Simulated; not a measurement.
# MgSi (P4/mmm): single point with PBE

Aim: the single point of MgSi with PBE.

Everything below comes from runs of the program. Logs are shortened: lines on timing, memory, paths and dates and some standing lists are left out, and cuts for length are marked.

## (1) The cell of the first run

It takes space group P4/mmm (No. 123, tetragonal). The conventional cell has a = 2.908 Å, b = 2.908 Å, c = 4.103 Å, α = 90.00°, β = 90.00°, γ = 90.00°. Si (site symmetry 4/mmm) has 8 Mg at 2.90 Å and 4 Si at 2.91 Å as nearest neighbours. Mg (site symmetry 4/mmm) has 8 Si at 2.90 Å and 4 Mg at 2.91 Å as nearest neighbours.

The cell comes from a database or a generator and needn't be the stable form of this composition.

## (2) Single point, PBE (strain = 0.0)

Contents of input.yaml:

```yaml
crystal:
  lattice:
    - [2.908394, 0.0, 0.0]
    - [0.0, 2.908394, 0.0]
    - [0.0, 0.0, 4.103427]
  atoms:
    - { symbol: Si, position: [0.5, 0.5, 0.5] }
    - { symbol: Mg, position: [0.0, 0.0, 0.0] }
kpoints:
  mp_grid: { grid: [9, 9, 7] }
scf:
  occupations: { method: fermi_dirac, width: 0.05 }
hamiltonian:
  xc: pbe
  pseudopotentials: { kind: all_electron, lapw: { basis_error: 0.001 } }
output:
  forces: true
  stress: true
  eigenvalues: true
```

Potentials or basis: all-electron LAPW, scalar-relativistic.

The run is started by

```bash
dft run input.yaml --threads 1 --pin off --max-ram 3072MiB --backend cpu --events-out ev --progress --plain --runs-dir out
```

Standard output:

```text
Warning: RAYON_NUM_THREADS=1 ignored (pool sized by the plan → 1); use --threads N
LAPW: plane waves up to 6.038 Å⁻¹, error target 1.0e-3 eV per atom; small_component_spin mean_spin; Mg in spheres of 1.454 Å, 10 of its electrons in bands, Dirac shells []; Si in spheres of 1.451 Å, 12 of its electrons in bands, Dirac shells [] (how accurate: hamiltonian.pseudopotentials.lapw.basis_error, Limitations)
Engine: dft, x86_64-unknown-linux-gnu
Pseudopotentials: kind: all_electron
Pseudopotential: Si, LAPW, valence charge 12, lapw/all_electron/scalar/gaussian/Si, Koelling and Harmon's equation, gaussian nucleus
Pseudopotential: Mg, LAPW, valence charge 10, lapw/all_electron/scalar/gaussian/Mg, Koelling and Harmon's equation, gaussian nucleus
Functional definition: PBE
  parameter kappa = 0.804
  parameter beta = 0.06672455060314922
  exchange = pbe_x(kappa = kappa, mu = beta*pi^2/3)
  correlation = pbe_c(beta = beta)
Crystal: 2 atoms, lattice volume = 34.710 Å³
Basis set: ecut = 138.881406464849 eV, 123 PW (Γ), exchange–correlation at level 2
Bands: 15, of which v1, the nominal top of the filled ones, is band 11 counted from 1 (10 counted from 0)
Symmetry: 16 space group operations
Space group: P4/mmm (ITA 123), of the structure as read, at distance tolerance 3.3e-5 Å
k-points: 60 of 567
Non-local potential: Si, projectors of the file, none
Non-local potential: Mg, projectors of the file, none
Initial density: superposition of atomic densities (chi_scale 0.1, normalization cell, long waves kept (reshape's long-wave potential 0.00 eV rms))
Initial wavefunctions: plane waves of lowest kinetic energy (no species holds an atomic orbital)
Functional: x = pbe(κ = 0.804, μ = 0.2195149727645171), c = pbe(β = 0.06672455060314922)
iter 1 solved again at ethr=1.56e-3 eV; its pass at ethr=1.00e-1 eV (dr2=3.44e-1 eV) is discarded
SCF iter   1: F=—  HF=-13343.553709 eV  |F-HF|=—  |Δ(HF+E_count)|=         —  Δρ=2.06e-2  dr2=3.44e-1  ethr=1.56e-3  ⟨swp⟩=2.1  Hψ=6390  notcnv=0
preconditioner: auto → none  [metal: Δε(μ)=0.030 eV  Ē_g=9.096 eV  σ=0.050 eV  W_gap=0.15  n_scr=6 (ndim 8)  ℏωp=15.4 eV  f_vac=0.000  D(μ)=0.90/eV (n_scr^D=6)  sad-step TF]
SCF iter   2: F=—  HF=-13343.472659 eV  |F-HF|=—  |Δ(HF+E_count)|=   8.10e-2  Δρ=1.39e-2  dr2=1.63e-1  ethr=1.56e-3  ⟨swp⟩=2.0  Hψ=2806  notcnv=0
iter 3 solved again at ethr=5.88e-5 eV; its pass at ethr=7.41e-4 eV (dr2=1.29e-2 eV) is discarded
SCF iter   3: F=—  HF=-13343.431447 eV  |F-HF|=—  |Δ(HF+E_count)|=   4.12e-2  Δρ=3.53e-3  dr2=1.30e-2  ethr=5.88e-5  ⟨swp⟩=2.0  Hψ=4740  notcnv=0
SCF iter   4: F=—  HF=-13343.426374 eV  |F-HF|=—  |Δ(HF+E_count)|=         —  Δρ=8.92e-4  dr2=9.22e-4  ethr=5.88e-5  ⟨swp⟩=2.8  Hψ=2865  notcnv=0
the basis was enlarged: its passes take 50.0 KiB over the memory plan, 1 of 1 planned eigensolver slots
SCF iter   5: F=—  HF=-13343.426063 eV  |F-HF|=—  |Δ(HF+E_count)|=   3.11e-4  Δρ=2.57e-4  dr2=7.19e-5  ethr=4.19e-6  ⟨swp⟩=2.0  Hψ=2578  notcnv=0
SCF iter   6: F=—  HF=-13343.426044 eV  |F-HF|=—  |Δ(HF+E_count)|=   1.89e-5  Δρ=4.39e-5  dr2=1.96e-6  ethr=3.27e-7  ⟨swp⟩=2.0  Hψ=2580  notcnv=0
SCF iter   7: F=-13343.426044 eV  HF=-13343.426044 eV  |F-HF|=3.09e-9  |Δ(HF+E_count)|=   4.81e-7  Δρ=1.75e-6  dr2=2.04e-9  ethr=8.93e-9  ⟨swp⟩=2.2  Hψ=2596  notcnv=0
SCF 1 converged in 7 iterations: F = -13343.426044 eV  dr2 = 2.04e-9
SCF converged after 7 iterations
Free energy (F): -13343.426044 eV
Harris-Foulkes:  -13343.426044 eV  (|F-HF|=3.09e-9)
Internal energy: -13343.418824 eV  (E = F + TS)
E sigma→0 (E₀):  -13343.422434 eV
Entropy (-TS):   -0.007220 eV (-3.610 meV/atom)
Fermi energy:    8.795401 eV
--- Per-component energies (eV) ---
  E_band       = -1053.146129
  E_kinetic    = 13372.671646
  E_xc         = -1016.041671
  E_electrostatic = -25700.048799  (all electrons and nuclei)
  E_smearing   = -0.007220  (= −TS)
  E_closure    = 0.000000  (closes the sum)
  E_atoms      = -13336.746313  (free atoms, spherical and without spin; not in F)
  Σ components = -13343.426044   (vs F -13343.426044, Δ=0.00e0)
  Basis errors (estimates in eV, not in F): energy 2.2e-4 per atom: plane waves 1.8e-4 (9.3e-5 summed), levels above the bands 4.0e-49, relativity 5.0e-9, radial functions 3.4e-5, core shells 4.5e-12; eigenvalues (radial functions only) 4.0e-6; not estimated: angular momenta, meshes, grids; target (lapw.basis_error) 1.0e-3; muffin-tin radii Mg 1.454 Å, Si 1.451 Å
--- Forces (eV/Å), atoms counted from 1 ---
  atom   1  Si     0.00000000     0.00000000     0.00000000
  atom   2  Mg    -0.00000000     0.00000000     0.00000000
  max |Σ_I F_I| component: 2.47e-32 eV/Å
--- Stress (GPa, compression-positive) ---
        2.191862       0.000000       0.000000
        0.000000       2.191862       0.000000
        0.000000       0.000000      -4.278325
  P = ⅓ Tr σ = 0.0351 GPa (0.351 kbar)
--- Band table (eV; the first three rows and the last of 60) ---
  k-point 0: bands = ["-125.5111", "-81.5703", "-81.5703", "-81.5312", "-67.2729", "-34.0155", "-34.0153", "-34.0153", "-2.3340", "6.0852", "7.9376", "13.2759", "13.2759", "14.3489", "17.2675"]
  k-point 1: bands = ["-125.5111", "-81.5703", "-81.5703", "-81.5312", "-67.2729", "-34.0157", "-34.0153", "-34.0153", "-2.1943", "4.6888", "9.6769", "13.3536", "13.3536", "14.5079", "17.4044"]
  k-point 2: bands = ["-125.5111", "-81.5703", "-81.5703", "-81.5312", "-67.2729", "-34.0162", "-34.0152", "-34.0152", "-1.8148", "3.0439", "12.3792", "13.5489", "13.5489", "14.9624", "17.7705"]
  k-point 59: bands = ["-125.5109", "-81.5719", "-81.5719", "-81.5309", "-67.2659", "-34.0559", "-34.0557", "-34.0070", "4.5972", "6.6625", "7.1333", "7.8236", "10.3592", "10.6305", "10.7530"]
```

It took 5 s on 1 thread of Intel Xeon at 2.70GHz, shared host; peak memory 0.26 GiB.

What came out:

- Free energy: -13343.4260 eV
- Pressure: 0.0 GPa
- Band gap on the k mesh: none (metal or under the smearing width)
